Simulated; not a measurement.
# Cl4FHMoO: a spread of methods and bases, part 2 of 2

Gaussian basis; the settings change from run to run. The steps go on from the part before.

## 6. rPW86-PBE/def2-mTZVP

Options: finite nuclei, D4 dispersion.

The input, in.yaml:

```yaml
crystal:
  periodic: [false, false, false]
  atoms:
    - {symbol: O, position_ang: [-1.495366, -0.194806, 0.457334]}
    - {symbol: Mo, position_ang: [0.298263, -0.037251, 0.110549]}
    - {symbol: F, position_ang: [0.748397, -0.570180, 1.813919]}
    - {symbol: Cl, position_ang: [0.516225, -2.234092, -0.461471]}
    - {symbol: Cl, position_ang: [-0.501694, 0.609239, -1.976918]}
    - {symbol: Cl, position_ang: [0.403609, 2.091629, 0.921399]}
    - {symbol: Cl, position_ang: [2.357409, 0.301840, -0.782611]}
    - {symbol: H, position_ang: [-2.234743, -0.023480, -0.138002]}
basis:
  gaussian: {orbitals: def2-mTZVP, nuclear_model: gaussian}
hamiltonian: {xc: {name: rPW86-PBE}, dispersion: d4}
```

Started as:

```bash
> dft run in.yaml --threads 4 --pin off --events-out ev --progress --plain --max-ram 11315MiB
```

What it wrote:

```text
Functional definition: rPW86-PBE
  name "rPW86-PBE"
  cite "Murray, Lee & Langreth, J. Chem. Theory Comput. 5, 2754 (2009) doi:10.1021/ct900365q"
  cite "Perdew, Burke & Ernzerhof, Phys. Rev. Lett. 77, 3865 (1996) doi:10.1103/PhysRevLett.77.3865"
  parent pbe
  exchange = rpw86_x
  correlation = pbe_c
1550 factors; their error is unknown
mean field evaluation 1: about -56774.4113 eV, gradient 9.0e1 eV
mean field evaluation 2: about -56434.9111 eV, gradient 3.8e2 eV
mean field evaluation 4: about -56771.2735 eV, gradient 9.3e1 eV
mean field evaluation 8: about -56787.9256 eV, gradient 3.7e0 eV
mean field evaluation 16: about -56787.9338 eV, gradient 1.3e-2 eV
mean field -56787.93376298 eV, -2086.9180735454 hartree, gradient 8.7e-5 eV, S^2 0.000000; 0 other end points of the search recorded, 0 dependent functions left out
reference -56787.93391877 eV, -2086.9180792706 hartree; 50, 50 occupied and 117, 117 virtual orbitals, 1550 factors
Total energy: -56788.40119712 eV, -2086.9352514332 hartree
```

Wall time 6.5 s (4 threads of Arm Neoverse V1, shared host).

## 7. revPBE/x2c-TZVPPall

in.yaml: that of step 6 with these lines changed.

```diff
@@ -12,3 +12,3 @@
 basis:
-  gaussian: {orbitals: def2-mTZVP, nuclear_model: gaussian}
-hamiltonian: {xc: {name: rPW86-PBE}, dispersion: d4}
+  gaussian: {orbitals: x2c-TZVPPall}
+hamiltonian: {xc: {name: revPBE}}
```

The command is unchanged.

What it wrote:

```text
Functional definition: revPBE
  name "revPBE"
  cite "Zhang & Yang, Phys. Rev. Lett. 80, 890 (1998) doi:10.1103/PhysRevLett.80.890"
  cite "Perdew, Burke & Ernzerhof, Phys. Rev. Lett. 77, 3865 (1996) doi:10.1103/PhysRevLett.77.3865"
  parameter kappa = 1.245
  parameter beta = 0.06672455060314922
  exchange = pbe_x(kappa = kappa, mu = beta*pi^2/3)
  correlation = pbe_c(beta = beta)
2085 factors; their error is unknown
mean field evaluation 1: about -165179.3612 eV, gradient 7.9e1 eV
mean field evaluation 2: about -164901.5054 eV, gradient 3.7e2 eV
mean field evaluation 4: about -165170.5120 eV, gradient 1.0e2 eV
mean field evaluation 8: about -165189.3872 eV, gradient 3.1e0 eV
mean field evaluation 16: about -165189.3935 eV, gradient 1.6e-2 eV
mean field -165189.39351716 eV, -6070.5982423631 hartree, gradient 4.9e-5 eV, S^2 0.000000; 0 other end points of the search recorded, 0 dependent functions left out
reference -165189.39360765 eV, -6070.5982456886 hartree; 64, 64 occupied and 259, 259 virtual orbitals, 2085 factors
Total energy: -165189.39360765 eV, -6070.5982456886 hartree
Relativity: scalar
```

Run time: 7 s. Hardware: 4 threads of Arm Neoverse V1, shared host; peak memory 0.76 GiB.

## 8. PBE-QIDH/def2-TZVPP

This run has finite nuclei, a point charge of 0.50 e beside it, high accuracy, the search for lower states set to light.

in.yaml: that of step 7 with these lines changed.

```diff
@@ -12,3 +12,5 @@
 basis:
-  gaussian: {orbitals: x2c-TZVPPall}
-hamiltonian: {xc: {name: revPBE}}
+  gaussian: {orbitals: def2-TZVPP, nuclear_model: gaussian, point_charges: [{charge: 0.50, position_ang: [6.346, 0.058, 0.337]}]}
+hamiltonian: {xc: {name: PBE-QIDH}}
+accuracy: high
+scf: {lower_state_search: light}
```

Launched as before.

What it wrote:

```text
Functional definition: PBE-QIDH
  name "PBE-QIDH"
  cite "Brémond, Sancho-García, Pérez-Jiménez & Adamo, J. Chem. Phys. 141, 031101 (2014) doi:10.1063/1.4890314"
  cite "Perdew, Burke & Ernzerhof, Phys. Rev. Lett. 77, 3865 (1996) doi:10.1103/PhysRevLett.77.3865"
  parameter a = 3^(-1/3)
  parameter c = 1/3
  exchange = (1 - a)*pbe_x + a*exact_x
  correlation = (1 - c)*pbe_c + c*(mp2_os + mp2_ss)
4996 factors; integrals over basis functions are off by at most 4.3e-8 eV
mean field evaluation 1: about -56669.8072 eV, gradient 8.1e1 eV
mean field evaluation 2: about -56670.2061 eV, gradient 8.1e1 eV
mean field evaluation 4: about -56682.1172 eV, gradient 2.3e1 eV
mean field evaluation 8: about -56682.9799 eV, gradient 1.7e0 eV
mean field evaluation 16: about -56682.9898 eV, gradient 1.0e-2 eV
mean field evaluation 32: about -56682.9898 eV, gradient 1.2e-6 eV
mean field evaluation 64: about -56675.5942 eV, gradient 1.5e1 eV
mean field -56682.98984717 eV, -2083.0614557729 hartree, gradient 3.3e-8 eV, S^2 0.000000; 0 other end points of the search recorded, 0 dependent functions left out
22 core orbitals not correlated: weight in the atoms' cores, before any rotation towards them, 1.000 or more for the frozen orbitals, at most 0.000 for the correlated occupied ones
reference -56682.98984908 eV, -2083.0614558431 hartree; 28, 28 occupied and 250, 250 virtual orbitals, 4996 factors
second order -59.49803433 eV of doubles, -0.00000000 eV of singles
Total energy: -56702.82252718 eV, -2083.7902933205 hartree
```

It took 61 s on 4 threads of Arm Neoverse V1, shared host; peak memory 3 GiB.

## 9. revPBE0/ANO-RCC-VTZP

Options: charge +1, multiplicity 2, D3(BJ) with three-body dispersion, relativity set to scalar, the search for lower states set to light.

in.yaml: that of step 8 with these lines changed.

```diff
@@ -12,5 +12,6 @@
 basis:
-  gaussian: {orbitals: def2-TZVPP, nuclear_model: gaussian, point_charges: [{charge: 0.50, position_ang: [6.346, 0.058, 0.337]}]}
-hamiltonian: {xc: {name: PBE-QIDH}}
-accuracy: high
+  gaussian: {orbitals: ANO-RCC-VTZP}
+total_charge: 1
+magnetization: {spin_polarized: true, initial_magnetization: 1}
+hamiltonian: {xc: {name: revPBE0}, dispersion: d3bjatm, pseudopotentials: {relativity: scalar}}
 scf: {lower_state_search: light}
```

Same command.

What it wrote:

```text
Functional definition: revPBE0
  name "revPBE0"
  cite "Zhang & Yang, Phys. Rev. Lett. 80, 890 (1998) doi:10.1103/PhysRevLett.80.890"
  cite "Adamo & Barone, J. Chem. Phys. 110, 6158 (1999) doi:10.1063/1.478522"
  cite "Perdew, Burke & Ernzerhof, Phys. Rev. Lett. 77, 3865 (1996) doi:10.1103/PhysRevLett.77.3865"
  parameter a = 0.25
  parameter kappa = 1.245
  parameter beta = 0.06672455060314922
  exchange = (1 - a)*pbe_x(kappa = kappa, mu = beta*pi^2/3) + a*exact_x
  correlation = pbe_c(beta = beta)
2686 factors; their error is unknown
mean field evaluation 1: about -165161.7223 eV, gradient 6.3e1 eV
mean field evaluation 2: about -164892.5626 eV, gradient 2.5e2 eV
mean field evaluation 4: about -165152.1721 eV, gradient 7.5e1 eV
mean field evaluation 8: about -165175.0902 eV, gradient 7.1e0 eV
mean field evaluation 16: about -165175.8847 eV, gradient 9.5e-2 eV
mean field evaluation 32: about -165175.8849 eV, gradient 1.8e-3 eV
mean field evaluation 64: about -165175.8849 eV, gradient 2.9e-6 eV
mean field evaluation 96: about -165175.8324 eV, gradient 1.3e0 eV
mean field -165175.88486852 eV, -6070.1018086822 hartree, gradient 2.9e-6 eV, S^2 0.777370; 8 other end points of the search recorded, 0 dependent functions left out
reference -165175.88493757 eV, -6070.1018112198 hartree; 64, 63 occupied and 214, 215 virtual orbitals, 2686 factors
Total energy: -165176.72743538 eV, -6070.1327724433 hartree
Relativity: scalar
```

Wall time 4.4 min (4 threads of Arm Neoverse V1, shared host); peak memory 3.7 GiB.

⟨S²⟩ 0.777.

## 10. BHLYP/def2-SVP

Set apart from the defaults: D3(BJ) dispersion.

in.yaml: that of step 9 with these lines changed.

```diff
@@ -12,6 +12,3 @@
 basis:
-  gaussian: {orbitals: ANO-RCC-VTZP}
-total_charge: 1
-magnetization: {spin_polarized: true, initial_magnetization: 1}
-hamiltonian: {xc: {name: revPBE0}, dispersion: d3bjatm, pseudopotentials: {relativity: scalar}}
-scf: {lower_state_search: light}
+  gaussian: {orbitals: def2-SVP}
+hamiltonian: {xc: {name: BHLYP}, dispersion: d3bj}
```

Same command.

What it wrote:

```text
Functional definition: BHLYP
  name "BHLYP"
  cite "Becke, J. Chem. Phys. 98, 1372 (1993) doi:10.1063/1.464304"
  cite "Becke, Phys. Rev. A 38, 3098 (1988) doi:10.1103/PhysRevA.38.3098"
  cite "Lee, Yang & Parr, Phys. Rev. B 37, 785 (1988) doi:10.1103/PhysRevB.37.785"
  parameter a = 0.5
  exchange = (1 - a)*b88_x + a*exact_x
  correlation = lyp_c
1274 factors; integrals over basis functions are off by at most 9.0e-4 eV
mean field evaluation 1: about -56691.7790 eV, gradient 7.7e1 eV
mean field evaluation 2: about -56537.3222 eV, gradient 2.8e2 eV
mean field evaluation 4: about -56703.9839 eV, gradient 1.9e1 eV
mean field evaluation 8: about -56705.1412 eV, gradient 2.7e0 eV
mean field evaluation 16: about -56705.1615 eV, gradient 4.6e-3 eV
mean field -56705.16148527 eV, -2083.8762484447 hartree, gradient 4.8e-5 eV, S^2 0.000000; 0 other end points of the search recorded, 0 dependent functions left out
reference -56705.16171076 eV, -2083.8762567313 hartree; 50, 50 occupied and 86, 86 virtual orbitals, 1274 factors
Total energy: -56705.86875345 eV, -2083.9022400711 hartree
```

Wall time 4.1 s (4 threads of Arm Neoverse V1, shared host).

## 11. All runs side by side

```tsv
level	charge	multiplicity	geometry	functions	energy (eV)	time
PBE0-DH/def2-SVP	0	1	shaken	136	-56822.620	8 s
r2SCAN0/def2-TZVPD	0	1	relaxed	313	-56728.646	24 s
PBE-QIDH/def2-TZVPD	1	2	relaxed	313	-56690.641	4.1 min
rPW86-PBE/def2-TZVPP	1	2	shaken	300	-56778.387	4.8 min
rPW86-PBE/def2-mTZVP	0	1	relaxed	167	-56788.401	6.5 s
revPBE/x2c-TZVPPall	0	1	relaxed	323	-165189.394	7 s
PBE-QIDH/def2-TZVPP	0	1	relaxed, point charge	300	-56702.823	61 s
revPBE0/ANO-RCC-VTZP	1	2	relaxed	278	-165176.727	4.4 min
BHLYP/def2-SVP	0	1	relaxed	136	-56705.869	4.1 s
```

## 12. Outcome

What follows sums up all 2 parts.

```
                                         quantity                          value
                                             runs                              9
                                         quickest          BHLYP/def2-SVP, 4.1 s
                                          slowest  rPW86-PBE/def2-TZVPP, 4.8 min
spread of total energies, same state and geometry                    108483.5 eV
```

**Reading.** Run time spans a factor of 71, from BHLYP/def2-SVP to rPW86-PBE/def2-TZVPP. The jobs differ in tasks and options as well as level. The totals spread over 108484 eV; they can't be compared across methods or bases. Some of these runs are scalar-relativistic and others not, which shifts the totals of all-electron atoms past neon by several eV an atom and more; core potentials, where a basis has them, take the core out of the total altogether. At the PBE0-D4/def2-TZVP geometry and in the same state, the sound runs without point charges leave forces up to 0.23 eV/Å (r2SCAN0/def2-TZVPD).
